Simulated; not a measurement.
# C5H10O3: one molecule under many settings

How do the results and run time of C5H10O3 respond when the settings are drawn wide?

Computed with an electronic-structure code, Gaussian basis. Level: the settings change from run to run.

**1. The geometry**

The structure was relaxed beforehand with PBE0-D4 in a triple-zeta def2 set.

SMILES `COCCOC(C)=O`, 18 atoms, charge 0, spin multiplicity 1.

Atoms are counted from 1 here; the program's logs count them from 0.

Bond lengths: C1–O2 1.406 Å, C1–H9 1.098 Å, C1–H10 1.090 Å, C1–H11 1.097 Å, O2–C3 1.403 Å, C3–C4 1.520 Å, C3–H12 1.098 Å, C3–H13 1.093 Å, C4–O5 1.428 Å, C4–H14 1.091 Å, C4–H15 1.090 Å, O5–C6 1.343 Å, C6–C7 1.497 Å, C6–O8 1.201 Å, C7–H16 1.092 Å, C7–H17 1.091 Å, C7–H18 1.087 Å. Angles: O2–C1–H9 111.1°, O2–C1–H10 107.1°, O2–C1–H11 112.6°, H9–C1–H10 109.0°, H9–C1–H11 108.3°, H10–C1–H11 108.7°, C1–O2–C3 113.6°, O2–C3–C4 111.4°, O2–C3–H12 111.1°, O2–C3–H13 107.2°, C4–C3–H12 109.6°, C4–C3–H13 109.3°, H12–C3–H13 108.2°, C3–C4–O5 110.3°, C3–C4–H14 111.1°, C3–C4–H15 110.3°, O5–C4–H14 109.5°, O5–C4–H15 105.9° and more.

**2. B3LYP/6-31G***

Set apart from the defaults: atoms shaken by 0.03 Å, D3(BJ) dispersion, relativity set to scalar.

Input file in.yaml:

```yaml
crystal:
  periodic: [false, false, false]
  atoms:
    - {symbol: C, position_ang: [2.487432, -0.768554, -1.551970]}
    - {symbol: O, position_ang: [2.194242, 0.557580, -1.018068]}
    - {symbol: C, position_ang: [1.178327, 0.625483, -0.047756]}
    - {symbol: C, position_ang: [-0.175992, 0.746824, -0.715716]}
    - {symbol: O, position_ang: [-1.165899, 0.826163, 0.284945]}
    - {symbol: C, position_ang: [-1.623981, -0.334283, 0.824223]}
    - {symbol: C, position_ang: [-2.675287, -0.080317, 1.883245]}
    - {symbol: O, position_ang: [-1.285955, -1.402460, 0.450476]}
    - {symbol: H, position_ang: [2.730942, -1.440938, -0.711377]}
    - {symbol: H, position_ang: [3.298090, -0.615762, -2.271256]}
    - {symbol: H, position_ang: [1.573060, -1.135589, -2.059929]}
    - {symbol: H, position_ang: [1.261760, -0.174356, 0.614659]}
    - {symbol: H, position_ang: [1.376420, 1.564590, 0.571061]}
    - {symbol: H, position_ang: [-0.389731, -0.158138, -1.271905]}
    - {symbol: H, position_ang: [-0.280456, 1.652433, -1.259145]}
    - {symbol: H, position_ang: [-3.509475, 0.521031, 1.418120]}
    - {symbol: H, position_ang: [-2.248565, 0.608979, 2.662150]}
    - {symbol: H, position_ang: [-3.033948, -1.037661, 2.234347]}
basis:
  gaussian: {orbitals: "6-31G*"}
hamiltonian: {xc: {name: B3LYP}, dispersion: d3bj, pseudopotentials: {relativity: scalar}}
output: {forces: true}
```

The run is started by

```
> dft run in.yaml --threads 2 --pin off --events-out ev --progress --plain --max-ram 22528MiB --backend cpu
```

Standard output (excerpt; [...] marks lines left out):

```text
Functional definition: B3LYP
  name "B3LYP"
  cite "Stephens, Devlin, Chabalowski & Frisch, J. Phys. Chem. 98, 11623 (1994) doi:10.1021/j100096a001"
  cite "Becke, Phys. Rev. A 38, 3098 (1988) doi:10.1103/PhysRevA.38.3098"
  cite "Lee, Yang & Parr, Phys. Rev. B 37, 785 (1988) doi:10.1103/PhysRevB.37.785"
  cite "Vosko, Wilk & Nusair, Can. J. Phys. 58, 1200 (1980) doi:10.1139/p80-159"
[...]
1424 factors; integrals over basis functions are off by at most 8.3e-4 eV
[...]
mean field -11494.58003141 eV, -422.4180248481 hartree, gradient 4.4e-5 eV, S^2 0.000000; 0 other end points of the search recorded, 0 dependent functions left out
[...]
reference -11494.58026850 eV, -422.4180335610 hartree; 32, 32 occupied and 108, 108 virtual orbitals, 1424 factors
Total energy: -11495.18553765 eV, -422.4402767920 hartree
Relativity: scalar
Atom 0 at     2.487432    -0.768554    -1.551970 Å, force    -1.347913     1.198842     0.697563 eV/Å
Atom 1 at     2.194242     0.557580    -1.018068 Å, force     0.956884    -0.316540    -0.691043 eV/Å
Atom 2 at     1.178327     0.625483    -0.047756 Å, force     0.820843     2.745078    -0.657746 eV/Å
Atom 3 at    -0.175992     0.746824    -0.715716 Å, force     0.130007    -1.398797     0.919620 eV/Å
Atom 4 at    -1.165899     0.826163     0.284945 Å, force    -1.088608     0.547235     1.281952 eV/Å
Atom 5 at    -1.623981    -0.334283     0.824223 Å, force    -1.004575     2.271088     0.436131 eV/Å
Atom 6 at    -2.675287    -0.080317     1.883245 Å, force    -0.004588     1.811002    -0.433655 eV/Å
Atom 7 at    -1.285955    -1.402460     0.450476 Å, force     0.956114    -2.595589    -0.778810 eV/Å
Atom 8 at     2.730942    -1.440938    -0.711377 Å, force     0.239226    -0.049781    -0.393994 eV/Å
Atom 9 at     3.298090    -0.615762    -2.271256 Å, force    -0.024553    -0.249062     0.226446 eV/Å
Atom 10 at     1.573060    -1.135589    -2.059929 Å, force     0.503289    -0.221378    -0.001865 eV/Å
Atom 11 at     1.261760    -0.174356     0.614659 Å, force    -0.284835    -1.814042     1.283785 eV/Å
Atom 12 at     1.376420     1.564590     0.571061 Å, force    -0.221216    -0.957488    -0.757756 eV/Å
Atom 13 at    -0.389731    -0.158138    -1.271905 Å, force     0.106638    -0.013700    -0.731491 eV/Å
Atom 14 at    -0.280456     1.652433    -1.259145 Å, force     0.136942     0.696538    -0.880021 eV/Å
Atom 15 at    -3.509475     0.521031     1.418120 Å, force     0.616665    -0.685712     0.375855 eV/Å
Atom 16 at    -2.248565     0.608979     2.662150 Å, force    -0.393973    -0.898645    -0.331676 eV/Å
Atom 17 at    -3.033948    -1.037661     2.234347 Å, force    -0.096346    -0.069049     0.436705 eV/Å
Dipole moment:    -0.133996     0.073397     0.098635 e Å
```

Run time: 5.5 s. Hardware: 2 threads of AMD EPYC 7R13, shared host; peak memory 0.42 GiB.

Largest force 2.940 eV/Å, dipole 0.87 D.

**3. CAM-B3LYP/aug-pcseg-2**

This run has atoms shaken by 0.03 Å, density fitting with def2-universal-jkfit, D4 dispersion.

Input file in.yaml:

```yaml
crystal:
  periodic: [false, false, false]
  atoms:
    - {symbol: C, position_ang: [2.475343, -0.698999, -1.485753]}
    - {symbol: O, position_ang: [2.218406, 0.578528, -1.004121]}
    - {symbol: C, position_ang: [1.214602, 0.625760, -0.136193]}
    - {symbol: C, position_ang: [-0.149946, 0.717345, -0.747139]}
    - {symbol: O, position_ang: [-1.168596, 0.876878, 0.311606]}
    - {symbol: C, position_ang: [-1.611609, -0.260649, 0.785341]}
    - {symbol: C, position_ang: [-2.637458, -0.087984, 1.840857]}
    - {symbol: O, position_ang: [-1.239722, -1.387216, 0.498183]}
    - {symbol: H, position_ang: [2.740174, -1.385510, -0.693066]}
    - {symbol: H, position_ang: [3.279446, -0.648782, -2.228142]}
    - {symbol: H, position_ang: [1.628164, -1.098100, -2.011124]}
    - {symbol: H, position_ang: [1.256934, -0.254657, 0.645764]}
    - {symbol: H, position_ang: [1.419583, 1.551906, 0.491614]}
    - {symbol: H, position_ang: [-0.363463, -0.164728, -1.296652]}
    - {symbol: H, position_ang: [-0.221451, 1.652015, -1.311632]}
    - {symbol: H, position_ang: [-3.495054, 0.501327, 1.376549]}
    - {symbol: H, position_ang: [-2.220011, 0.632070, 2.689719]}
    - {symbol: H, position_ang: [-2.988564, -0.980026, 2.296225]}
basis:
  gaussian: {orbitals: aug-pcseg-2, fitting: {mean_field: def2-universal-jkfit}}
hamiltonian: {xc: {name: CAM-B3LYP}, dispersion: d4}
output: {forces: true}
```

The run is started by

```
> dft run in.yaml --threads 2 --pin off --events-out ev --progress --plain --max-ram 22528MiB --backend cuda --devices 0, --max-vram 18GiB
```

Standard output (excerpt; [...] marks lines left out):

```text
Functional definition: CAM-B3LYP
  name "CAM-B3LYP"
  cite "Yanai, Tew & Handy, Chem. Phys. Lett. 393, 51 (2004) doi:10.1016/j.cplett.2004.06.011"
  cite "Iikura, Tsuneda, Yanai & Hirao, J. Chem. Phys. 115, 3540 (2001) doi:10.1063/1.1383587"
  cite "Becke, Phys. Rev. A 38, 3098 (1988) doi:10.1103/PhysRevA.38.3098"
  cite "Lee, Yang & Parr, Phys. Rev. B 37, 785 (1988) doi:10.1103/PhysRevB.37.785"
  cite "Vosko, Wilk & Nusair, Can. J. Phys. 58, 1200 (1980) doi:10.1139/p80-159"
[...]
  # Exact exchange under (alpha + beta erf(omega r))/r, Becke's under what is left of 1/r.
[...]
786 factors; integrals over basis functions are off by at most 1.1e0 eV
786 factors; integrals over basis functions are off by at most 1.3e-3 eV
[...]
mean field -11488.30114765 eV, -422.1872801260 hartree, gradient 3.8e-5 eV, S^2 0.000000; 0 other end points of the search recorded, 0 dependent functions left out
[...]
Atom 8 at     2.740174    -1.385510    -0.693066 Å, force     0.159576    -0.158712     0.337774 eV/Å
Atom 9 at     3.279446    -0.648782    -2.228142 Å, force    -0.022110     0.112735     0.373254 eV/Å
Atom 10 at     1.628164    -1.098100    -2.011124 Å, force    -0.613484    -0.339668    -0.216230 eV/Å
Atom 11 at     1.256934    -0.254657     0.645764 Å, force    -0.185776     1.320788    -1.450568 eV/Å
Atom 12 at     1.419583     1.551906     0.491614 Å, force    -0.614548    -0.938494    -0.593242 eV/Å
Atom 13 at    -0.363463    -0.164728    -1.296652 Å, force    -0.420766    -0.502850    -0.680221 eV/Å
Atom 14 at    -0.221451     1.652015    -1.311632 Å, force    -0.092464    -0.469346    -0.167751 eV/Å
Atom 15 at    -3.495054     0.501327     1.376549 Å, force     0.876705    -0.798988     0.745327 eV/Å
Atom 16 at    -2.220011     0.632070     2.689719 Å, force    -0.817104    -1.496502    -1.768721 eV/Å
Atom 17 at    -2.988564    -0.980026     2.296225 Å, force    -0.069914    -0.790314     0.019935 eV/Å
Dipole moment:    -0.074691     0.180577    -0.009792 e Å
```

Wall time 5 s (1 × H100 (card shared with other runs) with 2 threads of AMD EPYC 7R13, shared host); peak host memory 1.2 GiB.

Largest force 5.008 eV/Å, dipole 0.94 D.

**4. B3LYP/6-31++G****

Options: relativity set to scalar.

Input file in.yaml:

```yaml
crystal:
  periodic: [false, false, false]
  atoms:
    - {symbol: C, position_ang: [2.452635, -0.732562, -1.521644]}
    - {symbol: O, position_ang: [2.233027, 0.567235, -1.033315]}
    - {symbol: C, position_ang: [1.225626, 0.639660, -0.060176]}
    - {symbol: C, position_ang: [-0.151626, 0.736873, -0.695083]}
    - {symbol: O, position_ang: [-1.155822, 0.848999, 0.313918]}
    - {symbol: C, position_ang: [-1.624874, -0.303753, 0.819269]}
    - {symbol: C, position_ang: [-2.666788, -0.042903, 1.862157]}
    - {symbol: O, position_ang: [-1.250075, -1.388759, 0.465009]}
    - {symbol: H, position_ang: [2.743686, -1.415287, -0.712780]}
    - {symbol: H, position_ang: [3.266565, -0.670588, -2.244100]}
    - {symbol: H, position_ang: [1.570102, -1.148601, -2.022178]}
    - {symbol: H, position_ang: [1.260406, -0.228672, 0.611128]}
    - {symbol: H, position_ang: [1.414225, 1.538360, 0.532989]}
    - {symbol: H, position_ang: [-0.358979, -0.133118, -1.319268]}
    - {symbol: H, position_ang: [-0.227918, 1.644618, -1.293572]}
    - {symbol: H, position_ang: [-3.497659, 0.512947, 1.423641]}
    - {symbol: H, position_ang: [-2.248428, 0.574047, 2.659428]}
    - {symbol: H, position_ang: [-3.021702, -0.987296, 2.266478]}
basis:
  gaussian: {orbitals: "6-31++G**"}
hamiltonian: {xc: {name: B3LYP}, pseudopotentials: {relativity: scalar}}
output: {forces: true}
```

The run is started by

```
> dft run in.yaml --threads 2 --pin off --events-out ev --progress --plain --max-ram 22528MiB --backend cpu
```

Standard output (excerpt; [...] marks lines left out):

```text
Functional definition: B3LYP
  name "B3LYP"
  cite "Stephens, Devlin, Chabalowski & Frisch, J. Phys. Chem. 98, 11623 (1994) doi:10.1021/j100096a001"
  cite "Becke, Phys. Rev. A 38, 3098 (1988) doi:10.1103/PhysRevA.38.3098"
  cite "Lee, Yang & Parr, Phys. Rev. B 37, 785 (1988) doi:10.1103/PhysRevB.37.785"
  cite "Vosko, Wilk & Nusair, Can. J. Phys. 58, 1200 (1980) doi:10.1139/p80-159"
[...]
1910 factors; integrals over basis functions are off by at most 1.1e-3 eV
[...]
mean field -11495.82462347 eV, -422.4637627626 hartree, gradient 4.2e-5 eV, S^2 0.000000; 0 other end points of the search recorded, 0 dependent functions left out
[...]
reference -11495.82505499 eV, -422.4637786209 hartree; 32, 32 occupied and 180, 180 virtual orbitals, 1910 factors
Total energy: -11495.82505499 eV, -422.4637786209 hartree
Relativity: scalar
[...]
Atom 8 at     2.743686    -1.415287    -0.712780 Å, force     0.034536    -0.057119     0.053868 eV/Å
Atom 9 at     3.266565    -0.670588    -2.244100 Å, force     0.059834     0.006922    -0.050804 eV/Å
Atom 10 at     1.570102    -1.148601    -2.022178 Å, force    -0.047885    -0.036574    -0.046901 eV/Å
Atom 11 at     1.260406    -0.228672     0.611128 Å, force     0.032465    -0.042264     0.047714 eV/Å
Atom 12 at     1.414225     1.538360     0.532989 Å, force     0.027759     0.057524     0.034925 eV/Å
Atom 13 at    -0.358979    -0.133118    -1.319268 Å, force    -0.030876    -0.019869    -0.045896 eV/Å
Atom 14 at    -0.227918     1.644618    -1.293572 Å, force    -0.015757     0.057065    -0.036650 eV/Å
Atom 15 at    -3.497659     0.512947     1.423641 Å, force    -0.086642     0.041085    -0.013932 eV/Å
Atom 16 at    -2.248428     0.574047     2.659428 Å, force     0.012671     0.045875     0.084100 eV/Å
Atom 17 at    -3.021702    -0.987296     2.266478 Å, force    -0.043123    -0.068242     0.047492 eV/Å
Dipole moment:    -0.171568     0.128082     0.118764 e Å
```

It took 10 s on 2 threads of AMD EPYC 7R13, shared host; peak memory 0.74 GiB.

Largest force 1.203 eV/Å, dipole 1.18 D.

**5. PBEsol/def2-mTZVP**

Options: charge +1, multiplicity 2, a grid of angular degree 11, finite nuclei, D3(BJ) dispersion.

Edit in.yaml of step 4 so:

```diff
@@ -22,4 +22,5 @@
 basis:
-  gaussian: {orbitals: "6-31++G**"}
-hamiltonian: {xc: {name: B3LYP}, pseudopotentials: {relativity: scalar}}
-output: {forces: true}
+  gaussian: {orbitals: def2-mTZVP, final_grid: {core_spheres: 5, valence_spheres: 4, degree: 11}, nuclear_model: gaussian}
+total_charge: 1
+magnetization: {spin_polarized: true, initial_magnetization: 1}
+hamiltonian: {xc: {name: PBEsol}, dispersion: d3bj}
```

Same command.

Standard output:

```text
Functional definition: PBEsol
  name "PBEsol"
  cite "Perdew et al., Phys. Rev. Lett. 100, 136406 (2008) doi:10.1103/PhysRevLett.100.136406"
  cite "Perdew, Burke & Ernzerhof, Phys. Rev. Lett. 77, 3865 (1996) doi:10.1103/PhysRevLett.77.3865"
  parent pbesol
  exchange = pbesol_x
  correlation = pbesol_c
1816 factors; their error is unknown
mean field evaluation 1: about -11405.0820 eV, gradient 7.3e1 eV
mean field evaluation 2: about -11339.4819 eV, gradient 1.2e2 eV
mean field evaluation 4: about -11425.3465 eV, gradient 1.6e1 eV
mean field evaluation 8: about -11423.7639 eV, gradient 2.1e1 eV
mean field evaluation 16: about -11427.1353 eV, gradient 1.4e-3 eV
mean field evaluation 32: about -11427.0986 eV, gradient 8.8e-6 eV
mean field -11427.13528716 eV, -419.9394762126 hartree, gradient 7.1e-5 eV, S^2 0.751752; 4 other end points of the search recorded, 0 dependent functions left out
reference -11427.13530523 eV, -419.9394768768 hartree; 32, 31 occupied and 165, 166 virtual orbitals, 1816 factors
Total energy: -11427.27844202 eV, -419.9447370567 hartree
```

Wall time 17 s (2 threads of AMD EPYC 7R13, shared host); peak memory 0.46 GiB.

⟨S²⟩ 0.752.

**6. PBE0/aug-cc-pVTZ**

This run has charge +1, multiplicity 2, a point charge of 0.50 e beside it, D3(BJ) with three-body dispersion, relativity set to scalar, the search for lower states set to full.

Edit in.yaml of step 5 so:

```diff
@@ -22,5 +22,7 @@
 basis:
-  gaussian: {orbitals: def2-mTZVP, final_grid: {core_spheres: 5, valence_spheres: 4, degree: 11}, nuclear_model: gaussian}
+  gaussian: {orbitals: aug-cc-pVTZ, point_charges: [{charge: 0.50, position_ang: [6.951, 0.073, -0.577]}]}
 total_charge: 1
 magnetization: {spin_polarized: true, initial_magnetization: 1}
-hamiltonian: {xc: {name: PBEsol}, dispersion: d3bj}
+hamiltonian: {xc: {name: PBE0}, dispersion: d3bjatm, pseudopotentials: {relativity: scalar}}
+scf: {lower_state_search: full}
+output: {forces: true}
```

The run is started by

```
> dft run in.yaml --threads 2 --pin off --events-out ev --progress --plain --max-ram 22528MiB --backend cuda --devices 0, --max-vram 18GiB
```

Standard output (excerpt; [...] marks lines left out):

```text
Functional definition: PBE0
  name "PBE0"
  cite "Adamo & Barone, J. Chem. Phys. 110, 6158 (1999) doi:10.1063/1.478522"
  cite "Perdew, Burke & Ernzerhof, Phys. Rev. Lett. 77, 3865 (1996) doi:10.1103/PhysRevLett.77.3865"
  parent pbe
[...]
2282 factors; their error is unknown
[...]
mean field -11475.75953613 eV, -421.7263844034 hartree, gradient 1.4e-5 eV, S^2 0.757779; 7 other end points of the search recorded, 0 dependent functions left out
[...]
reference -11475.75958179 eV, -421.7263860816 hartree; 32, 31 occupied and 566, 567 virtual orbitals, 2282 factors
Total energy: -11476.07284561 eV, -421.7378983147 hartree
Relativity: scalar
Atom 0 at     2.452635    -0.732562    -1.521644 Å, force     0.712131    -0.157403    -0.479310 eV/Å
Atom 1 at     2.233027     0.567235    -1.033315 Å, force    -0.775204    -0.410231     0.644211 eV/Å
[...]
Atom 8 at     2.743686    -1.415287    -0.712780 Å, force    -0.192040     0.072430     0.091523 eV/Å
Atom 9 at     3.266565    -0.670588    -2.244100 Å, force    -0.133974     0.054867     0.000587 eV/Å
Atom 10 at     1.570102    -1.148601    -2.022178 Å, force    -0.138235     0.096183     0.085097 eV/Å
Atom 11 at     1.260406    -0.228672     0.611128 Å, force    -0.118981    -0.206109    -0.245129 eV/Å
Atom 12 at     1.414225     1.538360     0.532989 Å, force    -0.055290     0.085157    -0.218761 eV/Å
Atom 13 at    -0.358979    -0.133118    -1.319268 Å, force     0.081921    -0.216899     0.084097 eV/Å
Atom 14 at    -0.227918     1.644618    -1.293572 Å, force     0.064642     0.080647     0.188394 eV/Å
Atom 15 at    -3.497659     0.512947     1.423641 Å, force     0.034174    -0.011692    -0.157554 eV/Å
Atom 16 at    -2.248428     0.574047     2.659428 Å, force     0.077941    -0.026098    -0.033033 eV/Å
Atom 17 at    -3.021702    -0.987296     2.266478 Å, force    -0.043119     0.028370     0.012715 eV/Å
Dipole moment:     0.093080     0.069982    -0.050206 e Å
```

Wall time 22 s (1 × H100 (card shared with other runs) with 2 threads of AMD EPYC 7R13, shared host); peak host memory 1.5 GiB.

Largest force 1.649 eV/Å, ⟨S²⟩ 0.758.

**7. BHLYP/def2-TZVPD**

This run has finite nuclei, D3(BJ) dispersion, relativity set to none.

Edit in.yaml of step 6 so:

```diff
@@ -22,7 +22,3 @@
 basis:
-  gaussian: {orbitals: aug-cc-pVTZ, point_charges: [{charge: 0.50, position_ang: [6.951, 0.073, -0.577]}]}
-total_charge: 1
-magnetization: {spin_polarized: true, initial_magnetization: 1}
-hamiltonian: {xc: {name: PBE0}, dispersion: d3bjatm, pseudopotentials: {relativity: scalar}}
-scf: {lower_state_search: full}
-output: {forces: true}
+  gaussian: {orbitals: def2-TZVPD, nuclear_model: gaussian}
+hamiltonian: {xc: {name: BHLYP}, dispersion: d3bj, pseudopotentials: {relativity: none}}
```

The command is unchanged.

Standard output:

```text
Functional definition: BHLYP
  name "BHLYP"
  cite "Becke, J. Chem. Phys. 98, 1372 (1993) doi:10.1063/1.464304"
  cite "Becke, Phys. Rev. A 38, 3098 (1988) doi:10.1103/PhysRevA.38.3098"
  cite "Lee, Yang & Parr, Phys. Rev. B 37, 785 (1988) doi:10.1103/PhysRevB.37.785"
  parameter a = 0.5
  exchange = (1 - a)*b88_x + a*exact_x
  correlation = lyp_c
2276 factors; their error is unknown
mean field evaluation 1: about -11479.0798 eV, gradient 6.6e1 eV
mean field evaluation 2: about -11480.1232 eV, gradient 6.4e1 eV
mean field evaluation 4: about -11487.2563 eV, gradient 3.5e0 eV
mean field evaluation 8: about -11487.2804 eV, gradient 6.0e-2 eV
mean field evaluation 16: about -11487.3148 eV, gradient 3.9e-4 eV
mean field -11487.31478870 eV, -422.1510321031 hartree, gradient 3.9e-5 eV, S^2 0.000000; 0 other end points of the search recorded, 0 dependent functions left out
reference -11487.31503449 eV, -422.1510411357 hartree; 32, 32 occupied and 363, 363 virtual orbitals, 2276 factors
Total energy: -11487.77298876 eV, -422.1678706446 hartree
```

It took 3.5 s on 1 × H100 (card shared with other runs) with 2 threads of AMD EPYC 7R13, shared host; peak host memory 0.93 GiB.

**8. revPBE/def2-TZVP**

This run has D3(BJ) with three-body dispersion.

Edit in.yaml of step 7 so:

```diff
@@ -22,3 +22,4 @@
 basis:
-  gaussian: {orbitals: def2-TZVPD, nuclear_model: gaussian}
-hamiltonian: {xc: {name: BHLYP}, dispersion: d3bj, pseudopotentials: {relativity: none}}
+  gaussian: {orbitals: def2-TZVP}
+hamiltonian: {xc: {name: revPBE}, dispersion: d3bjatm}
+output: {forces: true}
```

The command is unchanged.

Standard output (excerpt; [...] marks lines left out):

```text
Functional definition: revPBE
  name "revPBE"
  cite "Zhang & Yang, Phys. Rev. Lett. 80, 890 (1998) doi:10.1103/PhysRevLett.80.890"
  cite "Perdew, Burke & Ernzerhof, Phys. Rev. Lett. 77, 3865 (1996) doi:10.1103/PhysRevLett.77.3865"
[...]
1793 factors; their error is unknown
[...]
mean field -11490.03970342 eV, -422.2511708722 hartree, gradient 2.3e-5 eV, S^2 0.000000; 0 other end points of the search recorded, 0 dependent functions left out
[...]
reference -11490.03976751 eV, -422.2511732274 hartree; 32, 32 occupied and 276, 276 virtual orbitals, 1793 factors
Total energy: -11490.98169822 eV, -422.2857885424 hartree
Atom 0 at     2.452635    -0.732562    -1.521644 Å, force     0.050258    -0.365850    -0.152665 eV/Å
Atom 1 at     2.233027     0.567235    -1.033315 Å, force     0.490889     0.652374    -0.261289 eV/Å
[...]
Atom 8 at     2.743686    -1.415287    -0.712780 Å, force     0.076561    -0.208533     0.199245 eV/Å
Atom 9 at     3.266565    -0.670588    -2.244100 Å, force     0.205730     0.012149    -0.183665 eV/Å
Atom 10 at     1.570102    -1.148601    -2.022178 Å, force    -0.210471    -0.138415    -0.135195 eV/Å
Atom 11 at     1.260406    -0.228672     0.611128 Å, force    -0.008154    -0.193784     0.178967 eV/Å
Atom 12 at     1.414225     1.538360     0.532989 Å, force     0.047735     0.222972     0.153084 eV/Å
Atom 13 at    -0.358979    -0.133118    -1.319268 Å, force    -0.030636    -0.197095    -0.157880 eV/Å
Atom 14 at    -0.227918     1.644618    -1.293572 Å, force    -0.015154     0.221546    -0.151753 eV/Å
Atom 15 at    -3.497659     0.512947     1.423641 Å, force    -0.220213     0.134789    -0.075370 eV/Å
Atom 16 at    -2.248428     0.574047     2.659428 Å, force     0.070982     0.149183     0.212380 eV/Å
Atom 17 at    -3.021702    -0.987296     2.266478 Å, force    -0.093949    -0.211475     0.106219 eV/Å
Dipole moment:    -0.138814     0.158768     0.100828 e Å
```

Run time: 2.7 s. Hardware: 1 × H100 (card shared with other runs) with 2 threads of AMD EPYC 7R13, shared host; peak host memory 0.88 GiB.

Largest force 1.563 eV/Å, dipole 1.12 D.

[end of part 1 of 2]
